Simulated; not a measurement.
# BN (cubic boron nitride): relaxing cell and atoms and elastic constants, part 2 of 2

Aim: for BN (cubic boron nitride), 2 runs in a chain (relaxing cell and atoms and elastic constants).

DFT PBE, scalar-relativistic, plane waves, PAW. The steps go on from the part before.

## (3) Elastic constants

It takes the final geometry of step 2.

Input file input.yaml:

```yaml
crystal:
  lattice:
    - [0.0, 1.8123755289, 1.8123755289]
    - [1.8123755289, 0.0, 1.8123755289]
    - [1.8123755289, 1.8123755289, 0.0]
  atoms:
    - { symbol: B, position: [0.0, 0.0, 0.0] }
    - { symbol: "N", position: [0.25, 0.25, 0.25] }
scf:
  occupations: { method: fixed }
output:
  forces: true
  stress: true
  eigenvalues: true
hamiltonian:
  xc: pbe
kpoints:
  mp_grid: { grid: [10, 10, 10] }
basis:
  ecutwfc: 600
elastic:
  mode: relaxed_ion
```

Run with:

```console
> dft run input.yaml --threads 4 --pin off --max-ram 9216MiB --backend cpu --events-out ev --progress --plain --runs-dir out
```

The program printed:

```text
Warning: RAYON_NUM_THREADS=4 ignored (pool sized by the plan → 4); use --threads N
Engine: dft, x86_64-unknown-linux-gnu
Pseudopotentials: kind: paw
Pseudopotential: B, paw, valence charge 3, recommended cutoff 420 eV (normal), B.paw
Pseudopotential: N, paw, valence charge 5, recommended cutoff 420 eV (normal), N.paw
Functional definition: PBE
  parameter kappa = 0.804
  parameter beta = 0.06672455060314922
  exchange = pbe_x(kappa = kappa, mu = beta*pi^2/3)
  correlation = pbe_c(beta = beta)
Crystal: 2 atoms, lattice volume = 11.906 Å³
Basis set: ecut = 600 eV, 411 PW (Γ), exchange–correlation on 48×48×48 points (8 copies of the dense FFT grid, shifted against one another)
Bands: 8, of which v1, the nominal top of the filled ones, is band 4 counted from 1 (3 counted from 0)
Symmetry: 24 space group operations
Space group: F-43m (ITA 216), of the structure as read, at distance tolerance 2.3e-5 Å
k-points: 47 of 1000 (time reversal used)
Non-local potential: B, projectors of the file, l = 0: 2, l = 1: 2, l = 2: 1
Non-local potential: N, projectors of the file, l = 0: 2, l = 1: 2, l = 2: 1
PAW form: soft (Blöchl's): semilocal exchange-correlation on the pseudo side does not see the compensation charge
PAW one-centre angular grid: B, 110 points (default); XC on 64 Gauss nodes
PAW one-centre angular grid: N, 110 points (default); XC on 64 Gauss nodes
Initial density: superposition of atomic densities (neutral atoms: chi_scale 0, normalization atom), corrected by the library's trained network
Initial wavefunctions: pseudopotential atomic-orbital guess
Functional: x = pbe(κ = 0.804, μ = 0.2195149727645171), c = pbe(β = 0.06672455060314922)
SCF iter   1: F=—  HF=-542.282759 eV  |F-HF|=—  |Δ(HF+E_count)|=         —  Δρ=1.91e-3  dr2=1.94e-4  ethr=1.77e-3  ⟨swp⟩=3.9  Hψ=2154  notcnv=0  defer=71
preconditioner: auto → none  [insulator: Δε(μ)=4.467 eV  Ē_g=19.895 eV  n_scr=0 (ndim 8)  ℏωp=30.4 eV  f_vac=0.000  ε∞_Penn≈3.3]
SCF iter   2: F=—  HF=-542.282918 eV  |F-HF|=—  |Δ(HF+E_count)|=   1.59e-4  Δρ=9.40e-4  dr2=2.65e-5  ethr=2.43e-6  ⟨swp⟩=2.0  Hψ=1040  notcnv=0  defer=87
SCF iter   3: F=—  HF=-542.282958 eV  |F-HF|=—  |Δ(HF+E_count)|=   3.92e-5  Δρ=4.59e-4  dr2=5.97e-6  ethr=3.31e-7  ⟨swp⟩=2.1  Hψ=527  notcnv=0  defer=56
SCF iter   4: F=—  HF=-542.282975 eV  |F-HF|=—  |Δ(HF+E_count)|=   1.70e-5  Δρ=1.06e-4  dr2=3.16e-7  ethr=7.46e-8  ⟨swp⟩=2.8  Hψ=579  notcnv=0
SCF iter   5: F=—  HF=-542.282975 eV  |F-HF|=—  |Δ(HF+E_count)|=   2.49e-7  Δρ=1.48e-5  dr2=6.36e-9  ethr=3.96e-9  ⟨swp⟩=2.3  Hψ=550  notcnv=0
SCF iter   6: F=—  HF=-542.282975 eV  |F-HF|=—  |Δ(HF+E_count)|=   1.72e-8  Δρ=9.93e-7  dr2=2.66e-11  ethr=7.95e-11  ⟨swp⟩=2.0  Hψ=564  notcnv=0
SCF iter   7: F=-542.282975 eV  HF=-542.282975 eV  |F-HF|=0.00e0  |Δ(HF+E_count)|=  7.51e-11  Δρ=3.02e-8  dr2=5.42e-14  ethr=1.00e-12  ⟨swp⟩=4.3  Hψ=2079  notcnv=0
SCF 1 converged in 7 iterations: F = -542.282975 eV  dr2 = 5.42e-14
Crystal: 2 atoms, lattice volume = 11.859 Å³
Symmetry: 8 space group operations
k-points: 102 of 1000 (time reversal used)
Initial density: handed on by an earlier stage of this run
Initial wavefunctions: those handed on with the density
iter 1 solved again at ethr=1.32e-6 eV; its pass at ethr=3.10e-3 eV (dr2=1.05e-4 eV) is discarded
SCF iter   1: F=—  HF=-542.282535 eV  |F-HF|=—  |Δ(HF+E_count)|=         —  Δρ=1.06e-3  dr2=1.07e-4  ethr=1.32e-6  ⟨swp⟩=2.7  Hψ=5725  notcnv=0  defer=202
preconditioner: auto → none  [insulator: Δε(μ)=4.402 eV  Ē_g=19.953 eV  n_scr=0 (ndim 8)  ℏωp=30.5 eV  f_vac=0.000  ε∞_Penn≈3.3]
SCF iter   2: F=—  HF=-542.282509 eV  |F-HF|=—  |Δ(HF+E_count)|=   2.59e-5  Δρ=4.13e-4  dr2=1.37e-5  ethr=1.32e-6  ⟨swp⟩=2.5  Hψ=1239  notcnv=0  defer=153
SCF iter   3: F=—  HF=-542.282507 eV  |F-HF|=—  |Δ(HF+E_count)|=   1.58e-6  Δρ=1.50e-4  dr2=2.00e-6  ethr=1.71e-7  ⟨swp⟩=2.0  Hψ=1112  notcnv=0
SCF iter   4: F=—  HF=-542.282508 eV  |F-HF|=—  |Δ(HF+E_count)|=   1.07e-6  Δρ=2.40e-5  dr2=2.10e-8  ethr=2.50e-8  ⟨swp⟩=2.1  Hψ=1230  notcnv=0
SCF iter   5: F=—  HF=-542.282508 eV  |F-HF|=—  |Δ(HF+E_count)|=   5.15e-8  Δρ=6.32e-7  dr2=1.64e-11  ethr=2.63e-10  ⟨swp⟩=2.6  Hψ=1220  notcnv=0
SCF iter   6: F=—  HF=-542.282508 eV  |F-HF|=—  |Δ(HF+E_count)|=  4.18e-11  Δρ=1.39e-7  dr2=6.06e-13  ethr=2.04e-13 (applied; sched 1.00e-12)  ⟨swp⟩=2.0  Hψ=1218  notcnv=0
SCF iter   7: F=-542.282508 eV  HF=-542.282508 eV  |F-HF|=0.00e0  |Δ(HF+E_count)|=  1.25e-12  Δρ=7.74e-9  dr2=2.07e-15  ethr=1.00e-12  ⟨swp⟩=4.0  Hψ=2452  notcnv=0
SCF 2 converged in 7 iterations: F = -542.282508 eV  dr2 = 2.07e-15
Crystal: 2 atoms, lattice volume = 11.954 Å³
iter 1 solved again at ethr=9.69e-11 eV; its pass at ethr=3.10e-3 eV (dr2=7.75e-9 eV) is discarded
SCF iter   1: F=—  HF=-542.282512 eV  |F-HF|=—  |Δ(HF+E_count)|=         —  Δρ=9.89e-6  dr2=7.67e-9  ethr=9.69e-11  ⟨swp⟩=2.0  Hψ=5604  notcnv=0  defer=110
preconditioner: auto → none  [insulator: Δε(μ)=4.421 eV  Ē_g=19.837 eV  n_scr=0 (ndim 8)  ℏωp=30.4 eV  f_vac=0.000  ε∞_Penn≈3.3]
SCF iter   2: F=—  HF=-542.282513 eV  |F-HF|=—  |Δ(HF+E_count)|=   1.03e-6  Δρ=4.05e-6  dr2=8.93e-10  ethr=9.59e-11  ⟨swp⟩=2.5  Hψ=1208  notcnv=0  defer=110
SCF iter   3: F=—  HF=-542.282513 eV  |F-HF|=—  |Δ(HF+E_count)|=  2.03e-10  Δρ=1.93e-6  dr2=1.67e-10  ethr=1.12e-11  ⟨swp⟩=2.0  Hψ=1127  notcnv=0  defer=110
SCF iter   4: F=—  HF=-542.282513 eV  |F-HF|=—  |Δ(HF+E_count)|=  1.27e-10  Δρ=7.98e-7  dr2=3.11e-11  ethr=2.09e-12  ⟨swp⟩=1.3  Hψ=899  notcnv=0  defer=110
SCF iter   5: F=—  HF=-542.282513 eV  |F-HF|=—  |Δ(HF+E_count)|=  2.47e-11  Δρ=1.66e-7  dr2=1.27e-12  ethr=3.88e-13 (applied; sched 1.00e-12)  ⟨swp⟩=2.0  Hψ=1224  notcnv=0  defer=110
SCF iter   6: F=-542.282513 eV  HF=-542.282513 eV  |F-HF|=0.00e0  |Δ(HF+E_count)|=  9.09e-13  Δρ=1.75e-8  dr2=1.54e-14  ethr=1.00e-12  ⟨swp⟩=2.5  Hψ=2916  notcnv=0
SCF 3 converged in 6 iterations: F = -542.282513 eV  dr2 = 1.54e-14
Crystal: 2 atoms, lattice volume = 11.930 Å³
SCF iter   1: F=—  HF=-542.282860 eV  |F-HF|=—  |Δ(HF+E_count)|=         —  Δρ=4.55e-7  dr2=1.29e-12  ethr=1.00e-12  ⟨swp⟩=6.1  Hψ=5432  notcnv=0  defer=130
preconditioner: auto → none  [insulator: Δε(μ)=4.441 eV  Ē_g=19.867 eV  n_scr=0 (ndim 8)  ℏωp=30.4 eV  f_vac=0.000  ε∞_Penn≈3.3]
SCF iter   2: F=—  HF=-542.282860 eV  |F-HF|=—  |Δ(HF+E_count)|=  2.16e-11  Δρ=2.29e-7  dr2=3.26e-13  ethr=1.61e-14 (applied; sched 1.00e-12)  ⟨swp⟩=2.2  Hψ=2043  notcnv=0  defer=130
SCF iter   3: F=-542.282860 eV  HF=-542.282860 eV  |F-HF|=0.00e0  |Δ(HF+E_count)|=  7.50e-12  Δρ=2.71e-9  dr2=1.41e-16  ethr=1.00e-12  ⟨swp⟩=4.0  Hψ=2325  notcnv=0
SCF 4 converged in 3 iterations: F = -542.282860 eV  dr2 = 1.41e-16
Crystal: 2 atoms, lattice volume = 11.882 Å³
SCF iter   1: F=—  HF=-542.282858 eV  |F-HF|=—  |Δ(HF+E_count)|=         —  Δρ=4.24e-7  dr2=1.17e-12  ethr=1.00e-12  ⟨swp⟩=6.0  Hψ=5439  notcnv=0  defer=117
preconditioner: auto → none  [insulator: Δε(μ)=4.428 eV  Ē_g=19.924 eV  n_scr=0 (ndim 8)  ℏωp=30.5 eV  f_vac=0.000  ε∞_Penn≈3.3]
SCF iter   2: F=—  HF=-542.282858 eV  |F-HF|=—  |Δ(HF+E_count)|=  2.01e-11  Δρ=2.14e-7  dr2=2.94e-13  ethr=1.46e-14 (applied; sched 1.00e-12)  ⟨swp⟩=2.5  Hψ=2061  notcnv=0  defer=116
SCF iter   3: F=-542.282858 eV  HF=-542.282858 eV  |F-HF|=1.14e-13  |Δ(HF+E_count)|=  6.71e-12  Δρ=1.76e-8  dr2=2.56e-14  ethr=1.00e-12  ⟨swp⟩=4.0  Hψ=2414  notcnv=0
SCF 5 converged in 3 iterations: F = -542.282858 eV  dr2 = 2.56e-14
Symmetry: 4 space group operations
k-points: 171 of 1000 (time reversal used)
Initial wavefunctions: pseudopotential atomic-orbital guess (no wavefunctions were taken with the density)
iter 1 solved again at ethr=6.78e-6 eV; its pass at ethr=3.10e-3 eV (dr2=5.42e-4 eV) is discarded
SCF iter   1: F=—  HF=-542.282975 eV  |F-HF|=—  |Δ(HF+E_count)|=         —  Δρ=2.65e-3  dr2=5.42e-4  ethr=6.78e-6  ⟨swp⟩=1.8  Hψ=10961  notcnv=0  defer=275
preconditioner: auto → none  [insulator: Δε(μ)=4.452 eV  Ē_g=19.894 eV  n_scr=0 (ndim 8)  ℏωp=30.4 eV  f_vac=0.000  ε∞_Penn≈3.3]
SCF iter   2: F=—  HF=-542.282748 eV  |F-HF|=—  |Δ(HF+E_count)|=   2.27e-4  Δρ=1.06e-3  dr2=8.10e-5  ethr=6.78e-6  ⟨swp⟩=2.5  Hψ=1945  notcnv=0  defer=342
SCF iter   3: F=—  HF=-542.282711 eV  |F-HF|=—  |Δ(HF+E_count)|=   3.76e-5  Δρ=5.52e-5  dr2=1.85e-7  ethr=1.01e-6  ⟨swp⟩=2.0  Hψ=2045  notcnv=0
SCF iter   4: F=—  HF=-542.282711 eV  |F-HF|=—  |Δ(HF+E_count)|=   2.15e-7  Δρ=9.41e-6  dr2=6.70e-9  ethr=2.31e-9  ⟨swp⟩=1.1  Hψ=1390  notcnv=0
SCF iter   5: F=—  HF=-542.282711 eV  |F-HF|=—  |Δ(HF+E_count)|=  1.04e-10  Δρ=5.88e-6  dr2=3.12e-9  ethr=8.38e-11  ⟨swp⟩=2.1  Hψ=1954  notcnv=0
SCF iter   6: F=—  HF=-542.282711 eV  |F-HF|=—  |Δ(HF+E_count)|=  9.75e-10  Δρ=9.07e-7  dr2=1.96e-11  ethr=3.90e-11  ⟨swp⟩=2.3  Hψ=2010  notcnv=0
SCF iter   7: F=—  HF=-542.282711 eV  |F-HF|=—  |Δ(HF+E_count)|=  1.46e-11  Δρ=7.49e-8  dr2=4.73e-13  ethr=2.45e-13 (applied; sched 1.00e-12)  ⟨swp⟩=2.1  Hψ=2016  notcnv=0
SCF iter   8: F=-542.282711 eV  HF=-542.282711 eV  |F-HF|=3.41e-13  |Δ(HF+E_count)|=    0.00e0  Δρ=5.08e-9  dr2=8.49e-16  ethr=1.00e-12  ⟨swp⟩=4.0  Hψ=4049  notcnv=0
SCF 6 converged in 8 iterations: F = -542.282711 eV  dr2 = 8.49e-16
relax step   1: F+E_penalty+E_count = -542.28271106 eV  Δ(F+E_penalty+E_count) = +0.000e0 eV  max|allowed force component| = 5.377e-3 eV/Å  Δτ_max = 0.0000 Å  (8 SCF iters, accepted)
iter 1 solved again at ethr=1.90e-10 eV; its pass at ethr=3.10e-3 eV (dr2=1.52e-8 eV) is discarded
SCF iter   1: F=—  HF=-542.282710 eV  |F-HF|=—  |Δ(HF+E_count)|=         —  Δρ=1.49e-5  dr2=1.59e-8  ethr=1.90e-10  ⟨swp⟩=2.3  Hψ=9304  notcnv=0
SCF iter   2: F=—  HF=-542.282711 eV  |F-HF|=—  |Δ(HF+E_count)|=   9.95e-7  Δρ=5.92e-6  dr2=1.97e-9  ethr=1.90e-10  ⟨swp⟩=2.0  Hψ=1915  notcnv=0
SCF iter   3: F=—  HF=-542.282711 eV  |F-HF|=—  |Δ(HF+E_count)|=  3.77e-10  Δρ=9.18e-7  dr2=2.93e-11  ethr=2.46e-11  ⟨swp⟩=2.0  Hψ=1928  notcnv=0
SCF iter   4: F=—  HF=-542.282711 eV  |F-HF|=—  |Δ(HF+E_count)|=  7.50e-12  Δρ=1.35e-7  dr2=1.60e-12  ethr=3.66e-13 (applied; sched 1.00e-12)  ⟨swp⟩=1.3  Hψ=1530  notcnv=0
SCF iter   5: F=—  HF=-542.282711 eV  |F-HF|=—  |Δ(HF+E_count)|=  3.41e-13  Δρ=4.51e-8  dr2=1.65e-13  ethr=1.00e-12  ⟨swp⟩=4.4  Hψ=4178  notcnv=0
SCF iter   6: F=-542.282711 eV  HF=-542.282711 eV  |F-HF|=0.00e0  |Δ(HF+E_count)|=    0.00e0  Δρ=1.12e-8  dr2=9.06e-15  ethr=1.00e-12  ⟨swp⟩=4.0  Hψ=3764  notcnv=0
SCF 7 converged in 6 iterations: F = -542.282711 eV  dr2 = 9.06e-15
relax step   2: F+E_penalty+E_count = -542.28271141 eV  Δ(F+E_penalty+E_count) = -3.556e-7 eV  max|allowed force component| = 3.476e-3 eV/Å  Δτ_max = 0.0000 Å  (6 SCF iters, accepted)
SCF iter   1: F=—  HF=-542.282711 eV  |F-HF|=—  |Δ(HF+E_count)|=         —  Δρ=2.73e-5  dr2=5.35e-8  ethr=6.64e-9  ⟨swp⟩=3.9  Hψ=6739  notcnv=0
preconditioner: auto → none  [insulator: Δε(μ)=4.451 eV  Ē_g=19.894 eV  n_scr=0 (ndim 8)  ℏωp=30.4 eV  f_vac=0.000  ε∞_Penn≈3.3]
SCF iter   2: F=—  HF=-542.282712 eV  |F-HF|=—  |Δ(HF+E_count)|=   9.84e-7  Δρ=1.08e-5  dr2=6.53e-9  ethr=6.69e-10  ⟨swp⟩=1.0  Hψ=2745  notcnv=0
SCF iter   3: F=—  HF=-542.282712 eV  |F-HF|=—  |Δ(HF+E_count)|=   1.20e-9  Δρ=1.71e-6  dr2=1.01e-10  ethr=8.16e-11  ⟨swp⟩=2.0  Hψ=1936  notcnv=0
SCF iter   4: F=—  HF=-542.282712 eV  |F-HF|=—  |Δ(HF+E_count)|=  3.10e-11  Δρ=2.28e-7  dr2=4.40e-12  ethr=1.26e-12  ⟨swp⟩=1.2  Hψ=1434  notcnv=0
SCF iter   5: F=—  HF=-542.282712 eV  |F-HF|=—  |Δ(HF+E_count)|=  7.96e-13  Δρ=8.82e-8  dr2=6.57e-13  ethr=5.50e-14 (applied; sched 1.00e-12)  ⟨swp⟩=2.2  Hψ=1939  notcnv=0
SCF iter   6: F=-542.282712 eV  HF=-542.282712 eV  |F-HF|=1.14e-13  |Δ(HF+E_count)|=    0.00e0  Δρ=2.48e-8  dr2=4.78e-14  ethr=1.00e-12  ⟨swp⟩=4.0  Hψ=4049  notcnv=0
SCF 8 converged in 6 iterations: F = -542.282712 eV  dr2 = 4.78e-14
relax step   3: F+E_penalty+E_count = -542.28271167 eV  Δ(F+E_penalty+E_count) = -2.552e-7 eV  max|allowed force component| = 4.169e-8 eV/Å  Δτ_max = 0.0001 Å  (6 SCF iters, accepted)
[... 15 lines left out ...]
relax step   1: F+E_penalty+E_count = -542.28290805 eV  Δ(F+E_penalty+E_count) = +0.000e0 eV  max|allowed force component| = 2.688e-3 eV/Å  Δτ_max = 0.0000 Å  (8 SCF iters, accepted)
[... 9 lines left out ...]
relax step   2: F+E_penalty+E_count = -542.28290820 eV  Δ(F+E_penalty+E_count) = -1.526e-7 eV  max|allowed force component| = 5.914e-8 eV/Å  Δτ_max = 0.0001 Å  (6 SCF iters, accepted)
[... 13 lines left out ...]
relax step   1: F+E_penalty+E_count = -542.28290805 eV  Δ(F+E_penalty+E_count) = +0.000e0 eV  max|allowed force component| = 2.688e-3 eV/Å  Δτ_max = 0.0000 Å  (7 SCF iters, accepted)
[... 8 lines left out ...]
relax step   2: F+E_penalty+E_count = -542.28290820 eV  Δ(F+E_penalty+E_count) = -1.526e-7 eV  max|allowed force component| = 5.733e-9 eV/Å  Δτ_max = 0.0001 Å  (6 SCF iters, accepted)
[... 14 lines left out ...]
relax step   1: F+E_penalty+E_count = -542.28271106 eV  Δ(F+E_penalty+E_count) = +0.000e0 eV  max|allowed force component| = 5.377e-3 eV/Å  Δτ_max = 0.0000 Å  (8 SCF iters, accepted)
iter 1 solved again at ethr=1.55e-9 eV; its pass at ethr=3.10e-3 eV (dr2=1.24e-7 eV) is discarded
SCF iter   1: F=—  HF=-542.282711 eV  |F-HF|=—  |Δ(HF+E_count)|=         —  Δρ=4.20e-5  dr2=1.27e-7  ethr=1.55e-9  ⟨swp⟩=1.0  Hψ=8786  notcnv=0
SCF iter   2: F=—  HF=-542.282712 eV  |F-HF|=—  |Δ(HF+E_count)|=   9.59e-7  Δρ=1.68e-5  dr2=1.58e-8  ethr=1.55e-9  ⟨swp⟩=2.0  Hψ=1886  notcnv=0
SCF iter   3: F=—  HF=-542.282712 eV  |F-HF|=—  |Δ(HF+E_count)|=   2.97e-9  Δρ=2.57e-6  dr2=2.29e-10  ethr=1.98e-10  ⟨swp⟩=2.0  Hψ=1927  notcnv=0
SCF iter   4: F=—  HF=-542.282712 eV  |F-HF|=—  |Δ(HF+E_count)|=  6.28e-11  Δρ=2.83e-7  dr2=6.51e-12  ethr=2.86e-12  ⟨swp⟩=1.6  Hψ=1638  notcnv=0
SCF iter   5: F=—  HF=-542.282712 eV  |F-HF|=—  |Δ(HF+E_count)|=  5.68e-13  Δρ=1.47e-7  dr2=1.90e-12  ethr=8.14e-14 (applied; sched 1.00e-12)  ⟨swp⟩=2.2  Hψ=1935  notcnv=0
SCF iter   6: F=—  HF=-542.282712 eV  |F-HF|=—  |Δ(HF+E_count)|=  4.55e-13  Δρ=5.78e-8  dr2=2.90e-13  ethr=2.37e-14 (applied; sched 1.00e-12)  ⟨swp⟩=1.0  Hψ=1371  notcnv=0
SCF iter   7: F=-542.282712 eV  HF=-542.282712 eV  |F-HF|=1.14e-13  |Δ(HF+E_count)|=  1.14e-13  Δρ=1.11e-8  dr2=1.11e-14  ethr=1.00e-12  ⟨swp⟩=4.0  Hψ=4013  notcnv=0
SCF 17 converged in 7 iterations: F = -542.282712 eV  dr2 = 1.11e-14
relax step   2: F+E_penalty+E_count = -542.28271167 eV  Δ(F+E_penalty+E_count) = -6.108e-7 eV  max|allowed force component| = 8.749e-8 eV/Å  Δτ_max = 0.0001 Å  (7 SCF iters, accepted)
iter 1 solved again at ethr=1.00e-12 eV; its pass at ethr=3.10e-3 eV (dr2=8.05e-14 eV) is discarded
SCF iter   1: F=—  HF=-542.282711 eV  |F-HF|=—  |Δ(HF+E_count)|=         —  Δρ=3.47e-8  dr2=8.07e-14  ethr=1.00e-12  ⟨swp⟩=1.8  Hψ=9139  notcnv=0
SCF iter   2: F=-542.282712 eV  HF=-542.282712 eV  |F-HF|=0.00e0  |Δ(HF+E_count)|=   1.00e-6  Δρ=2.64e-8  dr2=5.65e-14  ethr=1.00e-12  ⟨swp⟩=5.0  Hψ=4581  notcnv=0
SCF 18 converged in 2 iterations: F = -542.282712 eV  dr2 = 5.65e-14
SCF converged after 7 iterations
Free energy (F): -542.282975 eV
Harris-Foulkes:  -542.282975 eV  (|F-HF|=0.00e0)
Internal energy: -542.282975 eV  (E = F + TS)
E sigma→0 (E₀):  -542.282975 eV
Fermi energy:    11.051423 eV
--- Per-component energies (eV) ---
  E_band       = 25.733147
  E_kinetic    = 185.037799
  E_local      = -176.104682  (includes V_loc(G=0)·N_el)
  E_nonlocal   = 56.622236
  E_hartree    = 49.320108
  E_xc         = -93.301377
  E_vxc        = -116.039275  (∫ρ·V_xc dr)
  E_paw        = -206.436523  (= ΣΔE_a)
  E_vpaw       = -22.423157  (= ΣTr[D̂ρ^β])
  E_aug_tail   = 0.000013  (compensation charges beyond the density's cutoff)
  E_ewald      = -357.420548
  E_smearing   = -0.000000  (= −TS)
  E_closure    = 0.000000  (closes the sum)
  Σ components = -542.282975   (vs F -542.282975, Δ=0.00e0)
--- Forces (eV/Å), atoms counted from 1 ---
  atom   1  B      0.00000000    -0.00000000    -0.00000000
  atom   2  N     -0.00000000    -0.00000000     0.00000000
  max |Σ_I F_I| component: 6.11e-16 eV/Å
--- Stress (GPa, compression-positive) ---
        0.000362       0.000000      -0.000000
       -0.000000       0.000362       0.000000
       -0.000000       0.000000       0.000362
  P = ⅓ Tr σ = 0.0004 GPa (0.004 kbar)
--- Band table (eV; the first three rows and the last of 47) ---
  k-point 0: bands = ["-9.0893", "11.0514", "11.0514", "11.0514", "19.8431", "19.8431", "19.8431", "21.2432"]
  k-point 1: bands = ["-8.8478", "9.7885", "10.7998", "10.7998", "20.0932", "20.2228", "20.2228", "22.0524"]
  k-point 2: bands = ["-8.1370", "7.0891", "10.2334", "10.2334", "20.4389", "21.0106", "21.0106", "23.7297"]
  k-point 46: bands = ["-3.2806", "3.1903", "4.5182", "4.7359", "19.7860", "24.0024", "25.0690", "26.9688"]
--- Elastic constants: 2 strain directions × 4 members + reference (group order 24) ---
  dense FFT box of the reference and of every strained cell: 24×24×24
  strains applied: 11, 23; error gains: componentwise 1.00 (the most a stress slope's error grows in a printed constant), spectral 1.73 (1 for all six strains in a standard setting)
  C = ∂σ_k/∂η_j (tension-positive GPa; Voigt order 11 22 33 23 13 12):
       778.970    168.602    168.602      0.000      0.000      0.000
       168.602    778.970    168.602      0.000     -0.000     -0.000
       168.602    168.602    778.970      0.000     -0.000     -0.000
         0.000     -0.000     -0.000    441.939     -0.000      0.000
         0.000      0.000     -0.000      0.000    441.939      0.000
        -0.000      0.000     -0.000      0.000      0.000    441.939
  reference stress σ⁰ (GPa):     -0.000     -0.000     -0.000     -0.000      0.000      0.000
  C* (energy form; C + prestress term) asymmetry max|C*_kj − C*_jk| = 2.842e-14 GPa — a small one proves nothing (zero by symmetry where the batch's group is 432, −43m or m−3m); a large one is finite-difference/SCF noise where every solve meets its electron count
  moduli (Voigt/Reuss/Hill, GPa): K = 372.06/372.06/372.06   G = 387.24/374.77/381.00   E = 852.13   ν = 0.118
  mechanically stable: yes (min eigenvalue of sym C = 441.94 GPa)
  strain η (Voigt 11):  stress-route row diagonal C_11 = 778.97 GPa, energy-path curvature d²(F+E_count+ΔE)/dδ²/Ω₀ = 778.99 GPa
    cells at ±δ against ±2δ: C31 168.61 and 168.63 GPa, apart by 0.00 % of the column's largest entry
         δ    σ_11 (GPa)             F (eV)   n_scf  n_hpsi   n_pw
    -4.000e-3      -3.1302        -542.2825084       7   14838    411   relax 0 steps, max|allowed force component| 1.10e-16 eV/Å
    -2.000e-3      -1.5618        -542.2828582       3   10561    411   relax 0 steps, max|allowed force component| 1.11e-16 eV/Å
     2.000e-3       1.5541        -542.2828596       3   10447    411   relax 0 steps, max|allowed force component| 4.51e-16 eV/Å
     4.000e-3       3.1016        -542.2825126       6   13627    411   relax 0 steps, max|allowed force component| 1.11e-16 eV/Å
  strain η (Voigt 23):  stress-route row diagonal C_44 = 441.94 GPa, energy-path curvature d²(F+E_count+ΔE)/dδ²/Ω₀ = 441.94 GPa
    cells at ±δ against ±2δ: C44 441.94 and 441.94 GPa, apart by 0.00 % of the column's largest entry
         δ    σ_23 (GPa)             F (eV)   n_scf  n_hpsi   n_pw
    -4.000e-3      -1.7678        -542.2827117       2   15636    411   relax 3 steps, max|allowed force component| 4.17e-8 eV/Å
    -2.000e-3      -0.8839        -542.2829082       2   15637    411   relax 2 steps, max|allowed force component| 5.91e-8 eV/Å
     2.000e-3       0.8839        -542.2829082       2   15645    411   relax 2 steps, max|allowed force component| 5.73e-9 eV/Å
     4.000e-3       1.7678        -542.2827117       2   14794    411   relax 2 steps, max|allowed force component| 8.75e-8 eV/Å
```

It took 7.9 s on 4 threads of Intel Xeon Platinum 8375C at 2.90GHz (Ice Lake), shared host; peak memory 0.4 GiB.

What follows for a polycrystal (Hill averages; density 3.461 g/cm³):

| quantity | value |
| --- | --- |
| bulk modulus B | 372.1 GPa |
| shear modulus G | 381.0 GPa |
| B/G | 0.98 |
| universal anisotropy index | 0.17 |
| sound speeds v_l, v_t | 15946, 10492 m/s |
| Debye temperature Θ | 1887 K |

Young's modulus by Cartesian direction:

```csv
direction,E (GPa)
"(1, 0, 0)",719
"(0, 1, 0)",719
"(0, 0, 1)",719
"(1, 1, 0)",879
"(1, 0, 1)",879
"(0, 1, 1)",879
"(1, 1, 1)",950
```

## (4) The runs side by side

The summary covers parts 1 to 2.

```
step  volume (Å³/atom)  pressure (GPa)  energy (eV)  gap on the mesh (eV)   time
   2              5.95             0.0     -542.283                  4.46  1.7 s
```

```
                           quantity                                                                      value
relaxed cell, step 2 (conventional)  a = 3.625 Å, b = 3.625 Å, c = 3.625 Å, α = 90.00°, β = 90.00°, γ = 90.00°
        C11, C12, C44 (relaxed-ion)                                                          779, 169, 442 GPa
       B, G, E (Hill) (relaxed-ion)                                                          372, 381, 852 GPa
        Poisson ratio (relaxed-ion)                                                                       0.12
                  Debye temperature                                                                     1887 K
```

**Reading.** The tensor is positive definite (least eigenvalue 442 GPa), so the crystal resists every homogeneous strain. B/G = 0.98 lies under 1.75, which by Pugh's rule of thumb suggests brittle behaviour; Young's modulus ranges from about 719 to 950 GPa with direction. A measured bulk modulus of BN is 395 GPa (300 K; quoted in “Effect of nanostructuration on compressibility of cubic BN”, 2012, arxiv:1208.3664); the calculated 372 GPa misses it by -5.8 %. The run is for a static lattice at zero temperature. Measured lattice constant a of BN: 3.616 Å (powder; “Cubic boron nitride: an experimental and theoretical ELNES study”, 2001, arxiv:cond-mat/0101290). This calculation gives 3.625 Å (+0.2 %). 2 values of this kind are on record in papers (3.6152 to 3.616 Å); this one was drawn at random among those near their median, those with a stated uncertainty first. That is the cell relaxed with PBE, without thermal expansion or zero-point motion.

These are semilocal Kohn-Sham gaps, which aren't the measured quantity. Such gaps usually fall short of the measured ones.
